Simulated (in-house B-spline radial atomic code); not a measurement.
**Fm³⁺: density, ELF and screening along the radius**

Aim: the shell structure of Fm³⁺ in the radial density, the electron localisation function and the screened nuclear charge, under several settings.

Program: in-house B-spline radial atomic code version 1. Level of theory: several methods, spin-polarised, as named in each step; spherical all-electron atom at the radial basis limit. These are calculated values, not measurements, unless marked.

### Step 1. What is computed

* element: fermium (Z = 100)
* charge: +3
* electrons: 97
* configuration: [Rn] 5f11
* nucleus: point (non-relativistic runs) or finite (X2C runs)

Outer shells as boxes (Hund's rule):

[Rn] 5f11
```
[Rn] core
5f [↑↓][↑↓][↑↓][↑↓][↑ ][↑ ][↑ ]
```

Where spins are not typed, each open shell is filled with up spins first.

### Step 2. LDA (VWN5), non-rel.

Input settings:

```ini
Z = 100
electrons = 97.0
configuration = [Rn] 5f11
hamiltonian = nr
method = lda,vwn
spin_polarised = True
```

Command:

```sh
python run_scf.py task.json out
```

One command runs all members of the session, one after another, from task.json.

The program writes no log. Results of the run, from its result record (rounded, main fields):

```text
{
  "status": "converged",
  "scf [iteration, energy, orbital gradient]": [
    [1, -31232.863449, 1.11],
    [2, -31243.0880032, 1.13],
    [3, -31273.8424211, 0.234],
    [4, -31274.6818196, 0.0682],
    [5, -31274.784954, 0.031],
    [6, -31274.8008865, 0.0029],
    [7, -31274.8010284, 0.000496],
    [8, -31274.801033, 0.000219],
    [9, -31274.8010349, 6.33e-06],
    [10, -31274.8010349, 2.07e-07]
  ],
  "energy [hartree]": {"total": -31274.8010349, "kinetic": 31266.8779609, "nuclear": -74132.428427, "coulomb": 12078.5226987, "xc": -487.773267528},
  "orbitals [hartree, bohr; first row names the columns]": [
    ["name", "occ", "eps", "<r>", "<r^2>", "<1/r>", "r_max", "density_at_nucleus", "spin_orbit_zeta"],
    ["1s up", 1.0, -4388.4361, 0.015119, 0.00030528, 99.395, 0.010043, 314460.0, "-"],
    ["1s down", 1.0, -4388.4361, 0.015119, 0.00030528, 99.395, 0.010043, 314460.0, "-"],
    ["2s up", 1.0, -774.95818, 0.063072, 0.0046573, 23.657, 0.054208, 35580.0, "-"],
    ["2s down", 1.0, -774.95542, 0.063072, 0.0046573, 23.657, 0.054208, 35580.0, "-"],
    ["2p up", 3.0, -752.12421, 0.053122, 0.0034105, 23.713, 0.041891, "-", 95.075],
    ["2p down", 3.0, -752.12254, 0.053122, 0.0034104, 23.713, 0.041891, "-", 95.076],
    ["3s up", 1.0, -201.31672, 0.15603, 0.027706, 9.3845, 0.14576, 8360.3, "-"],
    ["3s down", 1.0, -201.29495, 0.15603, 0.027706, 9.3847, 0.14576, 8360.7, "-"],
    ["3p up", 3.0, -189.89657, 0.14762, 0.025159, 9.3575, 0.13628, "-", 21.855],
    ["3p down", 3.0, -189.8762, 0.14762, 0.025159, 9.3578, 0.13628, "-", 21.857],
    ["3d up", 5.0, -168.48611, 0.12744, 0.018876, 9.3203, 0.10577, "-", 3.7052],
    ["3d down", 5.0, -168.47026, 0.12744, 0.018875, 9.3207, 0.10576, "-", 3.7056],
    ["4s up", 1.0, -53.592422, 0.32819, 0.12101, 4.3203, 0.3145, 2320.5, "-"],
    ["4s down", 1.0, -53.580017, 0.32815, 0.12098, 4.3207, 0.31451, 2320.9, "-"],
    ["4p up", 3.0, -48.158824, 0.32614, 0.12034, 4.251, 0.31037, "-", 5.8696],
    ["4p down", 3.0, -48.146021, 0.3261, 0.1203, 4.2514, 0.31037, "-", 5.8704],
    ["4d up", 5.0, -37.963637, 0.31929, 0.11686, 4.1148, 0.29661, "-", 0.91852],
    ["4d down", 5.0, -37.949656, 0.31924, 0.11681, 4.1151, 0.29662, "-", 0.91861],
    ["5s up", 1.0, -12.495906, 0.66154, 0.4886, 2.0635, 0.63177, 633.76, "-"],
    ["5s down", 1.0, -12.428315, 0.66112, 0.48803, 2.0654, 0.63137, 635.14, "-"],
    ["5p up", 3.0, -10.274649, 0.6844, 0.52524, 1.9758, 0.64661, "-", 1.5108],
    ["5p down", 3.0, -10.205613, 0.68399, 0.52468, 1.9776, 0.64615, "-", 1.5142],
    ["4f up", 7.0, -23.698259, 0.30046, 0.10449, 3.9091, 0.2471, "-", 0.2032],
    ["4f down", 7.0, -23.679434, 0.30041, 0.10444, 3.9094, 0.24714, "-", 0.20321],
    ["5d up", 5.0, -6.3211126, 0.74514, 0.62964, 1.7796, 0.68216, "-", 0.20103],
    ["5d down", 5.0, -6.2499379, 0.74491, 0.62947, 1.7808, 0.68158, "-", 0.20144],
    ["6s up", 1.0, -2.4639367, 1.478, 2.4351, 0.87258, 1.3463, 117.35, "-"],
    ["6s down", 1.0, -2.42512, 1.4871, 2.4659, 0.86605, 1.3516, 115.02, "-"],
    ["6p up", 3.0, -1.8333335, 1.6435, 3.0258, 0.77811, 1.4658, "-", 0.23495],
    ["6p down", 3.0, -1.8024424, 1.6567, 3.0751, 0.77067, 1.4742, "-", 0.22882],
    ["5f up", 7.0, -1.6311145, 0.98524, 1.1566, 1.3313, 0.78849, "-", 0.025542],
    ["5f down", 4.0, -1.5647254, 0.99258, 1.1779, 1.3249, 0.78839, "-", 0.025329]
  ],
  "sum_r [bohr^k]": {"-1": 741.3243, "1": 49.57006, "2": 50.4536},
  "density_at_nucleus [bohr^-3]": 722947.0,
  "spin_density_at_nucleus [bohr^-3]": -0.08737,
  "mass_velocity [hartree]": -8651.703,
  "darwin [hartree]": 6047.237,
  "radius_at_0.001 [bohr]": 3.37,
  "radius_enclosing_fraction [bohr]": {"0.5": 0.3247, "0.9": 1.212, "0.99": 2.292},
  "slater [hartree]": {
    "F0(6p up,6p up)": 0.54758,
    "F2(6p up,6p up)": 0.30103,
    "F0(6p up,6p down)": 0.54542,
    "F2(6p up,6p down)": 0.29987,
    "F0(6p up,5f up)": 0.64383,
    "F2(6p up,5f up)": 0.25395,
    "G2(6p up,5f up)": 0.13112,
    "G4(6p up,5f up)": 0.10182,
    "F0(6p up,5f down)": 0.64275,
    "F2(6p up,5f down)": 0.2544,
    "F0(6p down,6p down)": 0.54329,
    "F2(6p down,6p down)": 0.29875,
    "F0(6p down,5f up)": 0.63979,
    "F2(6p down,5f up)": 0.25099,
    "F0(6p down,5f down)": 0.63873,
    "F2(6p down,5f down)": 0.25146,
    "G2(6p down,5f down)": 0.13124,
    "G4(6p down,5f down)": 0.10148,
    "F0(5f up,5f up)": 0.92119,
    "F2(5f up,5f up)": 0.46197,
    "F4(5f up,5f up)": 0.30366,
    "F6(5f up,5f up)": 0.22379,
    "F0(5f up,5f down)": 0.91816,
    "F2(5f up,5f down)": 0.45975,
    "F4(5f up,5f down)": 0.30198,
    "F6(5f up,5f down)": 0.22247,
    "F0(5f down,5f down)": 0.91515,
    "F2(5f down,5f down)": 0.45755,
    "F4(5f down,5f down)": 0.30033,
    "F6(5f down,5f down)": 0.22118
  }
}
```

Wall time 0.22 s (1 thread, shared host).

radius_at_0.001 is where the density falls to 0.001 electrons per bohr³.

The record's radial tables, every 2nd point:

| r (bohr) | 4πr²n (1/bohr) | ELF | screened charge r·V (e) | reduced gradient s | 4πr²(n↑−n↓) |
| --- | --- | --- | --- | --- | --- |
| 0.00276 | 39.88 | 0.9981 | 97.98 | 0.4311 | 0.00000 |
| 0.00427 | 70.71 | 0.9958 | 96.91 | 0.4736 | -0.00001 |
| 0.00661 | 107.0 | 0.9854 | 95.34 | 0.5417 | -0.00001 |
| 0.0102 | 129.3 | 0.9152 | 93.08 | 0.6361 | -0.00002 |
| 0.0158 | 124.4 | 0.5418 | 89.88 | 0.6604 | -0.00004 |
| 0.0245 | 130.1 | 0.3574 | 85.38 | 0.3674 | -0.0002195 |
| 0.0380 | 178.5 | 0.6724 | 79.20 | 0.2899 | -0.0001684 |
| 0.0588 | 177.7 | 0.5499 | 71.27 | 0.4211 | 0.01351 |
| 0.0911 | 172.3 | 0.4667 | 61.45 | 0.2285 | 0.1506 |
| 0.141 | 171.1 | 0.6158 | 50.09 | 0.3771 | 0.6805 |
| 0.218 | 132.5 | 0.4241 | 38.07 | 0.1857 | 1.019 |
| 0.338 | 112.9 | 0.6750 | 26.51 | 0.4539 | 0.04111 |
| 0.524 | 49.85 | 0.3458 | 17.13 | 0.2296 | 1.593 |
| 0.811 | 40.74 | 0.6249 | 9.523 | 0.4614 | 3.703 |
| 1.26 | 15.43 | 0.4018 | 5.160 | 0.5365 | 1.775 |
| 1.94 | 5.261 | 0.6061 | 3.346 | 1.008 | 0.2262 |
| 3.01 | 0.3935 | 0.1299 | 3.013 | 3.647 | -0.001901 |
| 4.66 | 0.002837 | 0.0003800 | 3.000 | 26.55 | -0.0001285 |

### Step 3. PBE, non-rel.

Input settings:

```ini
Z = 100
electrons = 97.0
configuration = [Rn] 5f11
hamiltonian = nr
method = pbe,pbe
spin_polarised = True
```

Main fields:

```text
{
  "status": "converged",
  "scf [iteration, energy, orbital gradient]": [
    [1, -31243.9434419, 1.34],
    [2, -31254.4329792, 1.12],
    [3, -31284.9258375, 0.23],
    [4, -31285.7509533, 0.0663],
    [5, -31285.8462885, 0.0306],
    [6, -31285.8609496, 0.00285],
    [7, -31285.8610928, 0.00103],
    [8, -31285.8611244, 9.92e-05],
    [9, -31285.8611248, 5.1e-06],
    [10, -31285.8611248, 3.43e-07]
  ],
  "energy [hartree]": {"total": -31285.8611247, "kinetic": 31280.1141139, "nuclear": -74146.5710068, "coulomb": 12079.5086344, "xc": -498.912866121},
  "orbitals [hartree, bohr; first row names the columns]": [
    ["name", "occ", "eps", "<r>"],
    ["1s up", 1.0, -4390.8366, 0.015113],
    ["1s down", 1.0, -4390.8366, 0.015113],
    ["2s up", 1.0, -775.27441, 0.063051],
    ["2s down", 1.0, -775.27252, 0.063051],
    ["2p up", 3.0, -752.26434, 0.053114],
    ["2p down", 3.0, -752.26326, 0.053114],
    ["3s up", 1.0, -201.3853, 0.15596],
    ["3s down", 1.0, -201.36206, 0.15596],
    ["3p up", 3.0, -189.91611, 0.14759],
    ["3p down", 3.0, -189.89471, 0.14758],
    ["3d up", 5.0, -168.48362, 0.12743],
    ["3d down", 5.0, -168.46779, 0.12742],
    ["4s up", 1.0, -53.630819, 0.32784],
    ["4s down", 1.0, -53.622198, 0.32781],
    ["4p up", 3.0, -48.175613, 0.32586],
    ["4p down", 3.0, -48.166389, 0.32583],
    ["4d up", 5.0, -37.960968, 0.31909],
    ["4d down", 5.0, -37.94988, 0.31905],
    ["5s up", 1.0, -12.508092, 0.66167],
    ["5s down", 1.0, -12.437781, 0.66114],
    ["5p up", 3.0, -10.28068, 0.68459],
    ["5p down", 3.0, -10.208445, 0.68404],
    ["4f up", 7.0, -23.680179, 0.30035],
    ["4f down", 7.0, -23.662532, 0.30032],
    ["5d up", 5.0, -6.3208003, 0.74523],
    ["5d down", 5.0, -6.2454711, 0.74484],
    ["6s up", 1.0, -2.4523555, 1.4785],
    ["6s down", 1.0, -2.4119868, 1.4886],
    ["6p up", 3.0, -1.8217002, 1.6443],
    ["6p down", 3.0, -1.7901527, 1.6583],
    ["5f up", 7.0, -1.6242318, 0.9845],
    ["5f down", 4.0, -1.5531261, 0.99242]
  ],
  "sum_r [bohr^k]": {"-1": 741.4657, "1": 49.568, "2": 50.45922}
}
```

Run time: 0.13 s. Hardware: 1 thread, shared host.

The record's radial tables, every 4th point:

| r (bohr) | 4πr²n (1/bohr) | ELF | screened charge r·V (e) | reduced gradient s | 4πr²(n↑−n↓) |
| --- | --- | --- | --- | --- | --- |
| 0.00276 | 39.92 | 0.9981 | 97.98 | 0.4312 | 0.00000 |
| 0.00661 | 107.1 | 0.9854 | 95.33 | 0.5418 | 0.00000 |
| 0.0159 | 124.3 | 0.5345 | 89.83 | 0.6589 | -0.00003 |
| 0.0380 | 178.5 | 0.6726 | 79.20 | 0.2899 | -0.0002328 |
| 0.0911 | 172.3 | 0.4667 | 61.45 | 0.2281 | 0.1498 |
| 0.219 | 132.8 | 0.4292 | 37.94 | 0.1829 | 1.015 |
| 0.524 | 49.72 | 0.3446 | 17.13 | 0.2274 | 1.586 |
| 1.26 | 15.39 | 0.4005 | 5.160 | 0.5351 | 1.779 |
| 3.01 | 0.3955 | 0.1312 | 3.013 | 3.602 | -0.002485 |

(Part 1 of 2 ends here.)
